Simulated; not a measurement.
# Al3GaN4: a listed cell, distorted in several ways, part 2 of 2

Aim: see how energy, forces, stress and gap of Al3GaN4 answer to further strains and shifts, swapped elements. Nothing is relaxed unless a step says so.

DFT PBE, scalar-relativistic, plane waves, PAW. Earlier steps stand in the parts before.

**6. Changing settings: pseudopotentials.kind nc, dispersion d3bjatm, dr2_threshold 1.0e-05**

The input, input.yaml:

```yaml
crystal:
  lattice:
    - [5.7525135129, 0.0, 0.0915772904]
    - [0.0, 3.5600072977, 0.0]
    - [0.0945343796, 0.0, 5.9845566686]
  atoms:
    - { symbol: Al, position: [0.5280839026, 0.5, 0.179141007] }
    - { symbol: Al, position: [-0.0161418664, 0.5, 0.833038101] }
    - { symbol: Al, position: [-0.0009901859, 0.0, 0.323666844] }
    - { symbol: Ga, position: [0.5177010174, 0.0, 0.6629895085] }
    - { symbol: As, position: [0.1068235257, 0.0, 0.6685608429] }
    - { symbol: As, position: [0.0926909266, 0.5, 0.1579986671] }
    - { symbol: As, position: [0.6172466646, 0.5, 0.8366948417] }
    - { symbol: As, position: [0.6381850153, 0.0, 0.3379111877] }
basis:
  ecutwfc: 420
kpoints:
  mp_grid: { grid: [6, 10, 6] }
hamiltonian:
  xc: pbe
  pseudopotentials: { kind: nc }
  dispersion: d3bjatm
scf:
  occupations: { method: gaussian, width: 0.02 }
  convergence: { dr2_threshold: 1.0e-05 }
output:
  forces: true
  eigenvalues: true
  stress: true
```

Started as:

```console
$ dft run input.yaml --threads 1 --pin off --max-ram 2560MiB --backend cpu --events-out ev --progress --plain --runs-dir out
```

The program printed:

```text
Warning: basis.ecutwfc = 420 eV is below the records' recommended 1142.878222 eV, and the density's cutoff is lower with it unless basis.ecutrho_ratio is high enough to keep the records' density cutoff: compare with a run at a higher cutoff
Warning: scf.convergence.dr2_threshold = 1e-5 eV is looser than this run's default, which is 1e-7 eV or tighter. The error in the forces grows as the threshold's square root, so leave the key out unless less accurate forces are enough
Warning: output.stress: scf.convergence.dr2_threshold = 1e-5 eV is looser than the 8e-10 eV advised for a printed stress (1e-10 eV for each atom of the cell: 8). What an SCF threshold leaves in a stress goes as its square root, and in the free energy as the threshold itself, and one threshold admits the most on a small cell: of the crystals measured, under no hybrid functional and no lock of the moments, on runs that ended without the residual-converged pass, on stresses that held no estimate of that error, the worst erred by over 100 MPa in a component at 1e-7 eV an atom and by under 5 at 1e-10. Set scf.convergence.dr2_threshold to 8e-10 eV or tighter. The threshold is an SCF's pass mark: one that does not reach it within its budget of iterations ends unconverged, or closes short of it on a stop that the run arms, and scf.convergence.dr2_threshold's page says what that costs each kind of run
Warning: RAYON_NUM_THREADS=1 ignored (pool sized by the plan → 1); use --threads N
Engine: dft, x86_64-unknown-linux-gnu
Pseudopotentials: kind: nc
Pseudopotential: Al, nc, valence charge 3, recommended cutoff 544.227725 eV (normal), Al.nc.paw
Pseudopotential: Ga, nc, valence charge 13, recommended cutoff 1088.45545 eV (normal), Ga.nc.paw
Pseudopotential: As, nc, valence charge 15, recommended cutoff 1142.878222 eV (normal), As.nc.paw
Functional definition: PBE
  parameter kappa = 0.804
  parameter beta = 0.06672455060314922
  exchange = pbe_x(kappa = kappa, mu = beta*pi^2/3)
  correlation = pbe_c(beta = beta)
Crystal: 8 atoms, lattice volume = 122.527 Å³
Basis set: ecut = 420 eV, 2397 PW (Γ), exchange–correlation on 80×48×90 points (8 copies of the dense FFT grid, shifted against one another)
Bands: 50, of which v1, the nominal top of the filled ones, is band 41 counted from 1 (40 counted from 0)
Symmetry: 2 space group operations
Space group: Pm (ITA 6), of the structure as read, at distance tolerance 5.0e-5 Å
k-points: 120 of 360 (time reversal used)
Non-local potential: Al, projectors of the file, l = 0: 2, l = 1: 2, l = 2: 2
Non-local potential: Ga, projectors of the file, l = 0: 2, l = 1: 2, l = 2: 2
Non-local potential: As, projectors of the file, l = 0: 2, l = 1: 2, l = 2: 2
Initial density: superposition of atomic densities (chi_scale 0.1, normalization cell, long waves kept (reshape's long-wave potential 0.03 eV rms))
Initial wavefunctions: pseudopotential atomic-orbital guess
Functional: x = pbe(κ = 0.804, μ = 0.2195149727645171), c = pbe(β = 0.06672455060314922)
SCF iter   1: F=—  HF=-13449.075800 eV  |F-HF|=—  |Δ(HF+E_count)|=         —  Δρ=9.14e-1  dr2=2.64e2  ethr=3.10e-3  ⟨swp⟩=6.5  Hψ=28029  notcnv=0  defer=2
preconditioner: auto → Resta (q_TF=auto, 2.552 Å⁻¹)  ε∞=3.5  [insulator: Δε(μ)=2.018 eV  Ē_g=19.149 eV  σ=0.020 eV  W_gap=1.00  n_scr=38 (ndim 8)  ℏωp=30.4 eV  f_vac=0.002  D(μ)=0.00/eV (n_scr^D=0)  ε∞_Penn≈3.5]
SCF iter   2: F=—  HF=-13332.050206 eV  |F-HF|=—  |Δ(HF+E_count)|=    1.17e2  Δρ=4.45e-1  dr2=5.50e1  ethr=3.10e-3  ⟨swp⟩=4.0  Hψ=16220  notcnv=0  defer=368
SCF iter   3: F=—  HF=-13300.145992 eV  |F-HF|=—  |Δ(HF+E_count)|=    3.19e1  Δρ=3.67e-2  dr2=3.95e-1  ethr=3.10e-3  ⟨swp⟩=3.0  Hψ=12996  notcnv=0  defer=343
automatic band count: iteration 3 solves 49 bands in place of 50: the levels show a gap, and the empty bands left out lie too high to hold charge; the band table lists the bands solved (type scf.n_extra_bands for more)
SCF iter   4: F=—  HF=-13299.921661 eV  |F-HF|=—  |Δ(HF+E_count)|=   2.24e-1  Δρ=4.84e-3  dr2=8.69e-3  ethr=4.81e-4  ⟨swp⟩=3.6  Hψ=12354  notcnv=0  defer=251
automatic band count: iteration 4 solves 48 bands in place of 49: the levels show a gap, and the empty bands left out lie too high to hold charge; the band table lists the bands solved (type scf.n_extra_bands for more)
SCF iter   5: F=—  HF=-13299.922485 eV  |F-HF|=—  |Δ(HF+E_count)|=   8.24e-4  Δρ=1.14e-3  dr2=1.11e-3  ethr=1.06e-5  ⟨swp⟩=2.1  Hψ=8456  notcnv=0  defer=131
automatic band count: iteration 5 solves 47 bands in place of 48: the levels show a gap, and the empty bands left out lie too high to hold charge; the band table lists the bands solved (type scf.n_extra_bands for more)
SCF iter   6: F=—  HF=-13299.923302 eV  |F-HF|=—  |Δ(HF+E_count)|=   8.17e-4  Δρ=2.85e-4  dr2=1.04e-4  ethr=1.36e-6  ⟨swp⟩=2.0  Hψ=8479  notcnv=0  defer=131
SCF iter   7: F=-13299.923380 eV  HF=-13299.923379 eV  |F-HF|=1.03e-6  |Δ(HF+E_count)|=   7.72e-5  Δρ=9.21e-5  dr2=7.04e-6  ethr=1.22e-8  ⟨swp⟩=10.3  Hψ=30064  notcnv=0
SCF 1 converged in 7 iterations: F = -13299.923380 eV  dr2 = 7.04e-6
SCF converged after 7 iterations
Free energy (F): -13299.923380 eV
Harris-Foulkes:  -13299.923379 eV  (|F-HF|=1.03e-6)
Internal energy: -13299.923380 eV  (E = F + TS)
E sigma→0 (E₀):  -13299.923380 eV
Fermi energy:    13.589503 eV
--- Per-component energies (eV) ---
  E_band       = -623.392171
  E_kinetic    = 8007.613405
  E_local      = -10492.067350  (includes V_loc(G=0)·N_el)
  E_nonlocal   = -3302.595988
  E_hartree    = 3600.359366
  E_xc         = -3359.473761
  E_vxc        = -2037.075763  (∫ρ·V_xc dr)
  E_ewald      = -7750.213341
  E_disp       = -3.545712  (pairwise vdW)
  E_smearing   = -0.000000  (= −TS)
  E_closure    = -0.000000  (closes the sum)
  Σ components = -13299.923380   (vs F -13299.923380, Δ=0.00e0)
--- Forces (eV/Å), atoms counted from 1 ---
  atom   1  Al    -3.74800757     0.00000000     0.38326785
  atom   2  Al     1.18008775     0.00000000    -1.88414450
  atom   3  Al     2.29215850     0.00000000     1.36679489
  atom   4  Ga    -3.58116408     0.00000000     2.75756943
  atom   5  As     1.94092828    -0.00000000    -0.52231066
  atom   6  As     3.74824213     0.00000000     0.96474247
  atom   7  As    -0.81557759    -0.00000000    -0.72350657
  atom   8  As    -1.04602835    -0.00000000    -2.35686079
  max |Σ_I F_I| component: 2.94e-2 eV/Å
--- Stress (GPa, compression-positive) ---
       34.066842      -0.000000      -4.287997
       -0.000000      47.289440      -0.000000
       -4.287997      -0.000000      57.599466
  P = ⅓ Tr σ = 46.3186 GPa (463.186 kbar)
--- Band table (eV; the first three rows and the last of 120) ---
  k-point 0: bands = ["-21.2007", "-21.1751", "-21.0609", "-20.8772", "-20.6506", "-20.5441", "-20.2717", "-20.1611", "-20.0735", "-20.0314", "-19.9195", "-19.6019", "-19.5189", "-19.3056", "-19.1584", "-18.9422", "-18.7851", "-18.6085", "-18.3528", "-18.1042", "-4.1590", "-4.1380", "-4.0048", "-3.9060", "-3.5537", "-2.9289", "-0.5262", "-0.3508", "0.5880", "4.5657", "5.3730", "6.5941", "7.9071", "8.7997", "9.7802", "10.8879", "11.0385", "11.1819", "12.4163", "12.6282", "12.7771", "14.4366", "15.5427", "16.5845", "17.0279", "18.0100", "18.1435"]
  k-point 1: bands = ["-21.1811", "-21.0351", "-20.8725", "-20.6660", "-20.6321", "-20.3733", "-20.1923", "-20.1738", "-19.8670", "-19.7367", "-19.6046", "-19.3933", "-19.3044", "-19.1365", "-19.1315", "-18.8578", "-18.7265", "-18.6461", "-18.3471", "-18.0266", "-4.2123", "-3.9707", "-3.8879", "-3.7947", "-3.5010", "-2.8410", "-0.8532", "-0.2924", "0.6378", "4.7066", "5.5488", "6.9149", "7.5758", "8.8981", "10.2210", "10.4925", "10.7337", "11.0570", "11.9976", "12.3343", "12.7560", "14.6343", "15.9379", "16.7660", "17.2890", "18.1321", "18.2693"]
  k-point 2: bands = ["-21.4451", "-21.2113", "-20.8264", "-20.8017", "-20.5392", "-20.3385", "-20.2701", "-20.0027", "-19.8934", "-19.7038", "-19.6568", "-19.4576", "-19.3988", "-19.2874", "-19.0636", "-18.9705", "-18.8816", "-18.6315", "-18.6209", "-18.2738", "-4.2908", "-3.9875", "-3.9316", "-3.7363", "-3.6341", "-2.5789", "-1.4452", "-0.1079", "0.5295", "5.0697", "6.0493", "6.8989", "7.9910", "9.0977", "9.1778", "10.2616", "10.6961", "11.1391", "11.2616", "12.0877", "12.5055", "15.0380", "16.1662", "17.1336", "17.4754", "18.2838", "18.7182"]
  k-point 119: bands = ["-21.5158", "-21.2743", "-21.0477", "-20.8347", "-20.6321", "-20.5528", "-20.4496", "-20.4085", "-20.3575", "-20.2671", "-20.1040", "-19.8979", "-19.7551", "-19.4832", "-19.3105", "-19.2379", "-19.1300", "-19.0418", "-18.9658", "-18.8161", "-4.5229", "-4.3463", "-4.0581", "-3.7503", "-3.7245", "-0.7694", "-0.1801", "0.1662", "0.4014", "3.7750", "4.9198", "5.4613", "5.7527", "9.5315", "9.6305", "9.7436", "10.0716", "10.5152", "10.6943", "10.8717", "10.9237", "14.4838", "15.1888", "15.5188", "15.7626", "16.3286", "17.1280"]
```

It took 51 s on 1 thread of Intel Xeon Platinum 8488C (Sapphire Rapids), shared host; peak memory 0.63 GiB.

| run | ending | energy change | pressure (GPa) | gap (eV) | force (eV/Å) | cycles | time |
| --- | --- | --- | --- | --- | --- | --- | --- |
| step 5 | converged | - | 73.7 | 0.55 | 5.27 | 7 | 54 s |
| variant | converged | not comparable | 46.3 | 1.59 | 4.52 | 7 | 51 s |

A change of potentials puts the total energy on another scale; the pressure goes from 73.7 to 46.3 GPa, the gap on the mesh goes from 0.55 to 1.59 eV and the largest force goes from 5.27 to 4.52 eV/Å. The dispersion term changed too. The cutoff is far under what these potentials recommend, so these values carry a basis error that can be large.

**7. Summary of results**

What follows sums up all 2 parts.

| step | case | energy (meV/atom) | pressure (GPa) | largest force (eV/Å) | gap on the mesh (eV) |
| --- | --- | --- | --- | --- | --- |
|  | listed cell, run earlier | 0 | 5.0 | 0.03 | 3.58 |
| 2 | a distortion that keeps the symmetry | +199.7 | 32.4 | 2.72 | 3.74 |
| 5 | one element swapped, cell strained: N → As | n/a | 73.7 | 5.27 | 0.55 |

Energies are counted from the listed cell, with the smearing taken to zero. Other atoms or functionals have another zero of energy (n/a). 

The listed cell carries 5.0 GPa and forces up to 0.03 eV/Å at this level, so it is not this functional's equilibrium. The comparable points lie above the listed cell.

The gaps are Kohn-Sham values of a semilocal functional, not quasiparticle or optical gaps. Such gaps usually fall short of the measured ones.
